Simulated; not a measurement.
# H2: levels of theory

The task, for H2: compare levels of theory; the runs are relaxing the atoms, batch in weak fields and harmonic vibrations.

Computed with an electronic-structure code (Hartree-Fock, Gaussian basis cc-pV(T+d)Z, and further levels as typed in the inputs, unless a step's input says otherwise).

**What is known from experiment.**

H₂ is two protons held by a single σ bond made of one electron pair, and its light nuclei make zero-point motion and isotopic mass matter in almost every measured energy. Coulomb explosion imaging of a supersonic jet gives an equilibrium distance of 1.34 a.u., from a Morse fit to the measured potential [9]. This is unusually short against the accepted value of about 1.4 a.u. and is a poor test of a calculated bond length.

The strength of the bond has been measured very precisely in D₂. Laser spectroscopy of a supersonic beam gives an adiabatic ionization energy of 124745.39374 ± 0.00003 cm⁻¹ between rovibrational ground levels, and a thermochemical cycle then gives D₀ = 36748.36228 ± 0.00003 cm⁻¹ for the centroid of the N = 0 level [5]. The static well depth of D₂ is greater than D₀ by the zero-point energy, roughly 0.19 eV. The static adiabatic ionization energy lies above the measured one by roughly 0.09 eV, because the ion is more weakly bound and has less zero-point energy.

Rotation of H₂ appears in the Raman spectrum of para-enriched gas at about 3 bar and room temperature, with lines at 355 (J = 0→2), 586 (1→3), 812 (2→4) and 1032 cm⁻¹ (3→5) [6]. High in the ground-state well, the v = 11 levels of H₂ with J = 1, 3, 4 and 5 lie at 32937.7554 ± 0.0016, 33186.4791 ± 0.0016, 33380.1025 ± 0.0033 and 33615.5371 ± 0.0018 cm⁻¹ above v = 0, J = 0; they were extracted from two-photon EF–X transitions using known EF level energies [7]. They test the anharmonic part of the potential, not a harmonic frequency.

Electronic excitation weakens the bond. In VUV absorption of D₂, the B state has its v = 0 and v = 1 levels (J = 0) at 90633.47 and 91575.79 cm⁻¹ above the ground level, each ± 0.03 cm⁻¹ [4], a much smaller vibrational spacing than in the ground state. The C ¹Πᵤ⁻ level with v = 0, J = 1 lies at 99424.672 ± 0.006 cm⁻¹, an earlier laser value quoted in [4]. The Q(1) line of the D–X (0,0) band of D₂ is at 113162.66 ± 0.06 cm⁻¹ [8].

Electron energy loss shows broader envelopes. Fits averaged over beam energies of 14–25 keV put the main excitation peak at 12.67 ± 0.02 eV in H₂ and 12.80 ± 0.04 eV in D₂, for gas at about 30 K [2]. A fit with three excitation peaks at 18.6 keV, on gas with 96 % D₂, gives 11.793 ± 0.020, 12.730 ± 0.005 and 14.875 ± 0.011 eV [3]. The two D₂ values near 12.8 eV are not the same quantity: the first is the only excitation peak in its fit, the second is one of three.

The closed shell interacts only weakly with rare gases. At room temperature, the second virial coefficient of the deuteron shielding of dilute D₂, after subtraction of an estimated bulk susceptibility term, is −0.55 ± 0.20 in He, 0.27 ± 0.09 in Ne and −3.78 ± 0.62 ppm mL/mol in Ar [1]. The Ne value is a small difference of two large terms and is opposite in sign to the calculated −0.38 ppm mL/mol, so its sign is not secure.

Sources

[1] "Weak intermolecular interactions in gas-phase NMR" (2011, arXiv:1107.5261)
[2] "Electron scattering on hydrogen and deuterium molecules at 14-25 keV by the "Troitsk nu-mass" experiment" (2016, arXiv:1603.04243)
[3] "Precision measurement of the electron energy-loss function in tritium and deuterium gas for the KATRIN experiment" (2021, arXiv:2105.06930)
[4] "VUV Fourier-transform absorption study of the Lyman and Werner bands in D2" (2012, arXiv:1204.3024)
[5] "Improved Ionization and Dissociation Energies of the Deuterium Molecule" (2022, arXiv:2202.00532)
[6] "Reconversion of Parahydrogen Gas in Surfactant-Coated Glass NMR Tubes" (2023, doi:10.3390/molecules28052329)
[7] "Precision measurements and test of molecular theory in highly excited vibrational states of H2 (v = 11)" (2016, doi:10.1007/s00340-016-6570-1)
[8] "VUV Spectroscopic Study of the D^1\Pi State of Molecular Deuterium" (2013, arXiv:1301.0415)
[9] "Determination of the He-He, Ne-Ne, Ar-Ar, and H$_{2}$ interaction potential by wave function imaging" (2018, arXiv:1802.02787)

The runs below aren't set against these values.

## (1) The structure to begin with

Bond lengths: H1–H2 0.740 Å.

Structure file:

```xyz
2

H     0.0000    0.0000    0.0000
H     0.0000    0.0000    0.7400
```

## (2) Relaxing the atoms: H2

Contents of input.yaml:

```yaml
relax:
  f_tol: 0.001
  max_steps: 200
crystal:
  periodic: [false, false, false]
  atoms:
    - { symbol: H, position_ang: [0.0, 0.0, 0.0] }
    - { symbol: H, position_ang: [0.0, 0.0, 0.74] }
basis:
  gaussian: { orbitals: "cc-pV(T+d)Z.json" }
hamiltonian:
  xc: hf
```

Started as:

```sh
$ dft run input.yaml --threads 1 --pin off --max-ram 3072MiB --backend cpu --events-out ev --progress --plain --runs-dir out
```

Log, shortened:

```text
Warning: RAYON_NUM_THREADS=1 ignored (pool sized by the plan → 1); use --threads N
[...]
Functional definition: HF
[...]
120 factors; their error is unknown
[...]
mean field -30.82962462 eV, -1.1329678076 hartree, gradient 3.9e-6 eV, S^2 0.000000; 0 other end points of the search recorded, 0 dependent functions left out
[...]
reference -30.82962462 eV, -1.1329678076 hartree; 1, 1 occupied and 27, 27 virtual orbitals, 120 factors
relax step   1: F+E_penalty+E_count = -30.82962462 eV  Δ(F+E_penalty+E_count) = +0.000e0 eV  max|allowed force component| = 2.137e-1 eV/Å  Δτ_max = 0.0000 Å  (18 SCF iters, accepted)
[...]
relax step   2: F+E_penalty+E_count = -30.83022417 eV  Δ(F+E_penalty+E_count) = -5.996e-4 eV  max|allowed force component| = 2.588e-5 eV/Å  Δτ_max = 0.0028 Å  (14 SCF iters, accepted)
120 factors; their error is unknown
[...]
mean field -30.83022415 eV, -1.1329898402 hartree, gradient 3.4e-6 eV, S^2 0.000000; 1 other end points of the search recorded, 0 dependent functions left out
[...]
reference -30.83022415 eV, -1.1329898402 hartree; 1, 1 occupied and 27, 27 virtual orbitals, 120 factors
Total energy: -30.83022415 eV, -1.1329898402 hartree
Atom 0 at    -0.000000     0.000000     0.002788 Å, force     0.000000     0.000000     0.000026 eV/Å
Atom 1 at     0.000000    -0.000000     0.737212 Å, force    -0.000000    -0.000000    -0.000026 eV/Å
Dipole moment:    -0.000000    -0.000000    -0.000000 e Å
```

Run time: 0.12 s. Hardware: 1 thread of Intel Xeon Platinum 8488C (Sapphire Rapids), shared host; peak memory 0.077 GiB.

Relaxation path:

```
step  E - E(step 1) (eV)  largest force component (eV/Å)
   1              0.0000                          0.2137
   2             -0.0006                          0.0000
```

Step 1 is the start.

Before: Bond lengths: H1–H2 0.740 Å.

After: Bond lengths: H1–H2 0.734 Å.

## (3) Batch in weak fields

It takes final geometries of earlier steps.

Contents of input.yaml:

```yaml
hamiltonian:
  xc: hf
batch:
  members: [f0p.yaml, f0m.yaml, f1p.yaml, f1m.yaml, f2p.yaml, f2m.yaml]
output:
  forces: true
scf:
  lower_state_search: "off"
# f0m.yaml, one of 6 members:
crystal:
  periodic: [false, false, false]
  atoms:
    - { symbol: H, position_ang: [0.0, 0.0, 0.00278848] }
    - { symbol: H, position_ang: [0.0, 0.0, 0.73721152] }
basis:
  gaussian:
    orbitals: "cc-pV(T+d)Z.json"
    point_charges:
      - { charge: 2.500062, position_ang: [60.0, 0.0, 0.37] }
      - { charge: -2.500062, position_ang: [-60.0, 0.0, 0.37] }
```

Log, shortened:

```text
Warning: RAYON_NUM_THREADS=1 ignored (pool sized by the plan → 1); use --threads N
[...]
[... 1 set-up line as earlier in the session ...]
[...]
Member 0: Total energy: -30.83022951 eV, -1.1329900369 hartree
Member 0: Atom 0 at     0.000000     0.000000     0.002788 Å, force    -0.000001    -0.000000     0.000021 eV/Å
Member 0: Atom 1 at     0.000000     0.000000     0.737212 Å, force    -0.000001     0.000000    -0.000021 eV/Å
Member 0: Dipole moment:     0.000535    -0.000000    -0.000000 e Å
Member 0: Checks for a lower state left out: stability, starts, cluster_reference, orbital_swaps, neighbouring_geometries, increment
Member 1: Total energy: -30.83022951 eV, -1.1329900369 hartree
Member 1: Atom 0 at     0.000000     0.000000     0.002788 Å, force     0.000001    -0.000000     0.000021 eV/Å
Member 1: Atom 1 at     0.000000     0.000000     0.737212 Å, force     0.000001     0.000000    -0.000021 eV/Å
[...]
Member 3: Checks for a lower state left out: stability, starts, cluster_reference, orbital_swaps, neighbouring_geometries, increment
Member 4: Total energy: -30.83023751 eV, -1.1329903310 hartree
Member 4: Atom 0 at     0.000000     0.000000     0.002788 Å, force     0.000000    -0.000000    -0.000001 eV/Å
Member 4: Atom 1 at     0.000000     0.000000     0.737212 Å, force    -0.000000     0.000000     0.000003 eV/Å
Member 4: Dipole moment:     0.000000    -0.000000     0.001336 e Å
Member 4: Checks for a lower state left out: stability, starts, cluster_reference, orbital_swaps, neighbouring_geometries, increment
Member 5: Total energy: -30.83023751 eV, -1.1329903310 hartree
Member 5: Atom 0 at     0.000000     0.000000     0.002788 Å, force    -0.000000     0.000000    -0.000003 eV/Å
Member 5: Atom 1 at     0.000000     0.000000     0.737212 Å, force     0.000000    -0.000000     0.000001 eV/Å
Member 5: Dipole moment:     0.000000    -0.000000    -0.001336 e Å
Member 5: Checks for a lower state left out: stability, starts, cluster_reference, orbital_swaps, neighbouring_geometries, increment
```

Run time: 0.12 s. Hardware: 1 thread of Intel Xeon Platinum 8488C (Sapphire Rapids), shared host; peak memory 0.07 GiB.

## (4) Harmonic vibrations

It takes the final geometry of step 3.

Contents of input.yaml:

```yaml
crystal:
  periodic: [false, false, false]
  atoms:
    - { symbol: H, position_ang: [0.0, 0.0, 0.00278848] }
    - { symbol: H, position_ang: [0.0, 0.0, 0.73721152] }
basis:
  gaussian: { orbitals: "cc-pV(T+d)Z.json" }
hamiltonian:
  xc: hf
phonons: {}
```

Started as:

```sh
$ dft run input.yaml --threads 1 --pin off --max-ram 3072MiB --backend cpu --events-out ev --progress --plain --runs-dir out
```

Log, shortened:

```text
Warning: RAYON_NUM_THREADS=1 ignored (pool sized by the plan → 1); use --threads N
[...]
[... 1 set-up line as earlier in the session ...]
[...]
120 factors; their error is unknown
[...]
mean field -30.83022415 eV, -1.1329898402 hartree, gradient 3.8e-6 eV, S^2 0.000000; 0 other end points of the search recorded, 0 dependent functions left out
[...]
reference -30.83022415 eV, -1.1329898402 hartree; 1, 1 occupied and 27, 27 virtual orbitals, 120 factors
[...]
120 factors; their error is unknown
mean field -30.83022415 eV, -1.1329898402 hartree, gradient 1.2e-7 eV, S^2 0.000000; 0 other end points of the search recorded, 0 dependent functions left out
[...]
reference -30.83022415 eV, -1.1329898402 hartree; 1, 1 occupied and 27, 27 virtual orbitals, 120 factors
[...]
120 factors; their error is unknown
[...]
reference -30.83022415 eV, -1.1329898402 hartree; 1, 1 occupied and 27, 27 virtual orbitals, 120 factors
[...]
120 factors; their error is unknown
mean field -30.83010173 eV, -1.1329853411 hartree, gradient 1.6e-6 eV, S^2 0.000000; 0 other end points of the search recorded, 0 dependent functions left out
[...]
reference -30.83010173 eV, -1.1329853411 hartree; 1, 1 occupied and 27, 27 virtual orbitals, 120 factors
[...]
120 factors; their error is unknown
[...]
mean field -30.83010288 eV, -1.1329853834 hartree, gradient 1.7e-6 eV, S^2 0.000000; 0 other end points of the search recorded, 0 dependent functions left out
[...]
reference -30.83010288 eV, -1.1329853834 hartree; 1, 1 occupied and 27, 27 virtual orbitals, 120 factors
Total energy: -30.83022415 eV, -1.1329898402 hartree
Atom 0 at     0.000000     0.000000     0.002788 Å, force    -0.000000    -0.000000     0.000025 eV/Å
Atom 1 at     0.000000     0.000000     0.737212 Å, force     0.000000     0.000000    -0.000025 eV/Å
Dipole moment:     0.000000    -0.000000    -0.000000 e Å
Vibrations: 4587.07 cm⁻¹, zero-point energy 0.284362 eV
```

Wall time 0.13 s (1 thread of Intel Xeon Platinum 8488C (Sapphire Rapids), shared host); peak memory 0.079 GiB.

Harmonic frequencies from the force constants, with rigid motions projected out (i: imaginary):

| mode | cm⁻¹ | IR (km/mol) |
| --- | --- | --- |
| 1 | 4587 | 0.0 |

## (5) Relaxing the atoms: LDA, Gaussian basis cc-pV(T+d)Z

Contents of input.yaml:

```yaml
relax:
  f_tol: 0.001
  max_steps: 200
crystal:
  periodic: [false, false, false]
  atoms:
    - { symbol: H, position_ang: [0.0, 0.0, 0.0] }
    - { symbol: H, position_ang: [0.0, 0.0, 0.74] }
basis:
  gaussian: { orbitals: "cc-pV(T+d)Z.json" }
hamiltonian:
  xc: lda
```

Started as:

```sh
$ dft run input.yaml --threads 1 --pin off --max-ram 3072MiB --backend cpu --events-out ev --progress --plain --runs-dir out
```

Log, shortened:

```text
Warning: RAYON_NUM_THREADS=1 ignored (pool sized by the plan → 1); use --threads N
[...]
Functional definition: SPW92
[...]
120 factors; their error is unknown
[...]
mean field -30.93021142 eV, -1.1366643046 hartree, gradient 2.0e-5 eV, S^2 0.000000; 0 other end points of the search recorded, 0 dependent functions left out
[...]
reference -30.93023217 eV, -1.1366650670 hartree; 1, 1 occupied and 27, 27 virtual orbitals, 120 factors
relax step   1: F+E_penalty+E_count = -30.93021142 eV  Δ(F+E_penalty+E_count) = +0.000e0 eV  max|allowed force component| = 9.216e-1 eV/Å  Δτ_max = 0.0000 Å  (18 SCF iters, accepted)
[...]
relax step   3: F+E_penalty+E_count = -30.94194868 eV  Δ(F+E_penalty+E_count) = -7.435e-5 eV  max|allowed force component| = 1.106e-3 eV/Å  Δτ_max = 0.0011 Å  (20 SCF iters, accepted)
[...]
relax step   4: F+E_penalty+E_count = -30.94194870 eV  Δ(F+E_penalty+E_count) = -1.883e-8 eV  max|allowed force component| = 9.525e-7 eV/Å  Δτ_max = 0.0000 Å  (12 SCF iters, accepted)
120 factors; their error is unknown
mean field -30.94194870 eV, -1.1370956415 hartree, gradient 4.0e-6 eV, S^2 0.000000; 1 other end points of the search recorded, 0 dependent functions left out
[...]
reference -30.94196961 eV, -1.1370964098 hartree; 1, 1 occupied and 27, 27 virtual orbitals, 120 factors
Total energy: -30.94196961 eV, -1.1370964098 hartree
Atom 0 at     0.000000    -0.000000    -0.013093 Å, force     0.000000    -0.000000    -0.000001 eV/Å
Atom 1 at    -0.000000     0.000000     0.753093 Å, force    -0.000000    -0.000000     0.000001 eV/Å
Dipole moment:     0.000000     0.000000     0.000000 e Å
```

Run time: 0.24 s. Hardware: 1 thread of Intel Xeon Platinum 8488C (Sapphire Rapids), shared host; peak memory 0.081 GiB.

Relaxation path:

| step | energy from step 1 (eV) | largest force component (eV/Å) |
| --- | --- | --- |
| 1 | 0.0000 | 0.9216 |
| 2 | -0.0117 | 0.0697 |
| 3 | -0.0117 | 0.0011 |
| 4 | -0.0117 | 0.0000 |

Step 1 is the start.

Before: Bond lengths: H1–H2 0.740 Å.

After: The closest two atoms stand 0.766 Å apart.

## (6) Batch in weak fields

It takes final geometries of earlier steps.

Contents of input.yaml:

```yaml
hamiltonian:
  xc: lda
batch:
  members: [f0p.yaml, f0m.yaml, f1p.yaml, f1m.yaml, f2p.yaml, f2m.yaml]
output:
  forces: true
scf:
  lower_state_search: "off"
# f0m.yaml, one of 6 members:
crystal:
  periodic: [false, false, false]
  atoms:
    - { symbol: H, position_ang: [0.0, 0.0, -0.01309283] }
    - { symbol: H, position_ang: [0.0, 0.0, 0.75309283] }
basis:
  gaussian:
    orbitals: "cc-pV(T+d)Z.json"
    point_charges:
      - { charge: 2.500062, position_ang: [60.0, 0.0, 0.37] }
      - { charge: -2.500062, position_ang: [-60.0, 0.0, 0.37] }
```

Log, shortened:

```text
Warning: RAYON_NUM_THREADS=1 ignored (pool sized by the plan → 1); use --threads N
[...]
[... 1 set-up line as earlier in the session ...]
[...]
Member 0: Total energy: -30.94197524 eV, -1.1370966169 hartree
Member 0: Atom 0 at     0.000000     0.000000    -0.013093 Å, force    -0.000001    -0.000000    -0.000005 eV/Å
Member 0: Atom 1 at     0.000000     0.000000     0.753093 Å, force    -0.000001    -0.000000     0.000005 eV/Å
Member 0: Dipole moment:     0.000563     0.000000     0.000000 e Å
Member 0: Checks for a lower state left out: stability, starts, cluster_reference, orbital_swaps, neighbouring_geometries, increment
Member 1: Total energy: -30.94197524 eV, -1.1370966169 hartree
Member 1: Atom 0 at     0.000000     0.000000    -0.013093 Å, force     0.000001     0.000000    -0.000005 eV/Å
Member 1: Atom 1 at     0.000000     0.000000     0.753093 Å, force     0.000001    -0.000000     0.000005 eV/Å
[...]
Member 3: Checks for a lower state left out: stability, starts, cluster_reference, orbital_swaps, neighbouring_geometries, increment
Member 4: Total energy: -30.94198512 eV, -1.1370969800 hartree
Member 4: Atom 0 at     0.000000     0.000000    -0.013093 Å, force     0.000000     0.000000    -0.000028 eV/Å
Member 4: Atom 1 at     0.000000     0.000000     0.753093 Å, force     0.000000     0.000000     0.000030 eV/Å
Member 4: Dipole moment:    -0.000000     0.000000     0.001552 e Å
Member 4: Checks for a lower state left out: stability, starts, cluster_reference, orbital_swaps, neighbouring_geometries, increment
Member 5: Total energy: -30.94198512 eV, -1.1370969800 hartree
Member 5: Atom 0 at     0.000000     0.000000    -0.013093 Å, force     0.000000     0.000000    -0.000030 eV/Å
Member 5: Atom 1 at     0.000000     0.000000     0.753093 Å, force    -0.000000     0.000000     0.000028 eV/Å
Member 5: Dipole moment:    -0.000000     0.000000    -0.001552 e Å
Member 5: Checks for a lower state left out: stability, starts, cluster_reference, orbital_swaps, neighbouring_geometries, increment
```

Run time: 0.21 s. Hardware: 1 thread of Intel Xeon Platinum 8488C (Sapphire Rapids), shared host; peak memory 0.073 GiB.

## (7) Harmonic vibrations

It takes the final geometry of step 6.

Contents of input.yaml:

```yaml
crystal:
  periodic: [false, false, false]
  atoms:
    - { symbol: H, position_ang: [0.0, 0.0, -0.01309283] }
    - { symbol: H, position_ang: [0.0, 0.0, 0.75309283] }
basis:
  gaussian: { orbitals: "cc-pV(T+d)Z.json" }
hamiltonian:
  xc: lda
phonons: {}
```

Started as:

```sh
$ dft run input.yaml --threads 1 --pin off --max-ram 3072MiB --backend cpu --events-out ev --progress --plain --runs-dir out
```

Log, shortened:

```text
Warning: RAYON_NUM_THREADS=1 ignored (pool sized by the plan → 1); use --threads N
[...]
[... 1 set-up line as earlier in the session ...]
[...]
120 factors; their error is unknown
[...]
mean field -30.94194870 eV, -1.1370956415 hartree, gradient 2.1e-5 eV, S^2 0.000000; 0 other end points of the search recorded, 0 dependent functions left out
[...]
reference -30.94196961 eV, -1.1370964098 hartree; 1, 1 occupied and 27, 27 virtual orbitals, 120 factors
[...]
120 factors; their error is unknown
[...]
mean field -30.94194870 eV, -1.1370956415 hartree, gradient 5.7e-8 eV, S^2 0.000000; 0 other end points of the search recorded, 0 dependent functions left out
[...]
reference -30.94196961 eV, -1.1370964098 hartree; 1, 1 occupied and 27, 27 virtual orbitals, 120 factors
[...]
120 factors; their error is unknown
[...]
reference -30.94196961 eV, -1.1370964098 hartree; 1, 1 occupied and 27, 27 virtual orbitals, 120 factors
[...]
120 factors; their error is unknown
[...]
mean field -30.94184694 eV, -1.1370919019 hartree, gradient 2.5e-6 eV, S^2 0.000000; 0 other end points of the search recorded, 0 dependent functions left out
[...]
reference -30.94186783 eV, -1.1370926696 hartree; 1, 1 occupied and 27, 27 virtual orbitals, 120 factors
[...]
120 factors; their error is unknown
mean field -30.94184800 eV, -1.1370919408 hartree, gradient 2.5e-6 eV, S^2 0.000000; 0 other end points of the search recorded, 0 dependent functions left out
[...]
reference -30.94186892 eV, -1.1370927096 hartree; 1, 1 occupied and 27, 27 virtual orbitals, 120 factors
Total energy: -30.94196961 eV, -1.1370964098 hartree
Atom 0 at     0.000000     0.000000    -0.013093 Å, force     0.000000     0.000000    -0.000003 eV/Å
Atom 1 at     0.000000     0.000000     0.753093 Å, force    -0.000000     0.000000     0.000003 eV/Å
Dipole moment:     0.000000     0.000000     0.000000 e Å
Vibrations: 4180.75 cm⁻¹, zero-point energy 0.259173 eV
```

Run time: 0.24 s. Hardware: 1 thread of Intel Xeon Platinum 8488C (Sapphire Rapids), shared host; peak memory 0.077 GiB.

Harmonic frequencies from the force constants, with rigid motions projected out (i: imaginary):

| mode | cm⁻¹ | IR (km/mol) |
| --- | --- | --- |
| 1 | 4181 | 0.0 |

## (8) Relaxing the atoms: PBE, Gaussian basis cc-pV(T+d)Z

Contents of input.yaml:

```yaml
relax:
  f_tol: 0.001
  max_steps: 200
crystal:
  periodic: [false, false, false]
  atoms:
    - { symbol: H, position_ang: [0.0, 0.0, 0.0] }
    - { symbol: H, position_ang: [0.0, 0.0, 0.74] }
basis:
  gaussian: { orbitals: "cc-pV(T+d)Z.json" }
hamiltonian:
  xc: pbe
```

Started as:

```sh
$ dft run input.yaml --threads 1 --pin off --max-ram 3072MiB --backend cpu --events-out ev --progress --plain --runs-dir out
```

Log, shortened:

```text
Warning: RAYON_NUM_THREADS=1 ignored (pool sized by the plan → 1); use --threads N
[...]
Functional definition: PBE
[...]
120 factors; their error is unknown
[...]
mean field -31.73042330 eV, -1.1660715488 hartree, gradient 8.9e-6 eV, S^2 0.000000; 0 other end points of the search recorded, 0 dependent functions left out
[...]
reference -31.73044506 eV, -1.1660723484 hartree; 1, 1 occupied and 27, 27 virtual orbitals, 120 factors
relax step   1: F+E_penalty+E_count = -31.73042330 eV  Δ(F+E_penalty+E_count) = +0.000e0 eV  max|allowed force component| = 3.869e-1 eV/Å  Δτ_max = 0.0000 Å  (18 SCF iters, accepted)
[...]
relax step   2: F+E_penalty+E_count = -31.73248330 eV  Δ(F+E_penalty+E_count) = -2.060e-3 eV  max|allowed force component| = 2.515e-2 eV/Å  Δτ_max = 0.0050 Å  (20 SCF iters, accepted)
[...]
relax step   3: F+E_penalty+E_count = -31.73249242 eV  Δ(F+E_penalty+E_count) = -9.129e-6 eV  max|allowed force component| = 1.871e-4 eV/Å  Δτ_max = 0.0004 Å  (13 SCF iters, accepted)
120 factors; their error is unknown
[...]
mean field -31.73249242 eV, -1.1661475875 hartree, gradient 3.0e-5 eV, S^2 0.000000; 1 other end points of the search recorded, 0 dependent functions left out
[...]
reference -31.73251426 eV, -1.1661483901 hartree; 1, 1 occupied and 27, 27 virtual orbitals, 120 factors
Total energy: -31.73251426 eV, -1.1661483901 hartree
Atom 0 at     0.000000    -0.000000    -0.005408 Å, force     0.000000    -0.000000    -0.000187 eV/Å
Atom 1 at    -0.000000     0.000000     0.745408 Å, force    -0.000000     0.000000     0.000187 eV/Å
Dipole moment:     0.000000     0.000000     0.000000 e Å
```

Wall time 0.27 s (1 thread of Intel Xeon Platinum 8488C (Sapphire Rapids), shared host); peak memory 0.083 GiB.

Step by step:

```
step  E - E(step 1) (eV)  largest force component (eV/Å)
   1              0.0000                          0.3869
   2             -0.0021                          0.0251
   3             -0.0021                          0.0002
```

Step 1 is the start.

Before: Bond lengths: H1–H2 0.740 Å.

After: The closest two atoms stand 0.751 Å apart.

(Part 1 of 2 ends here.)
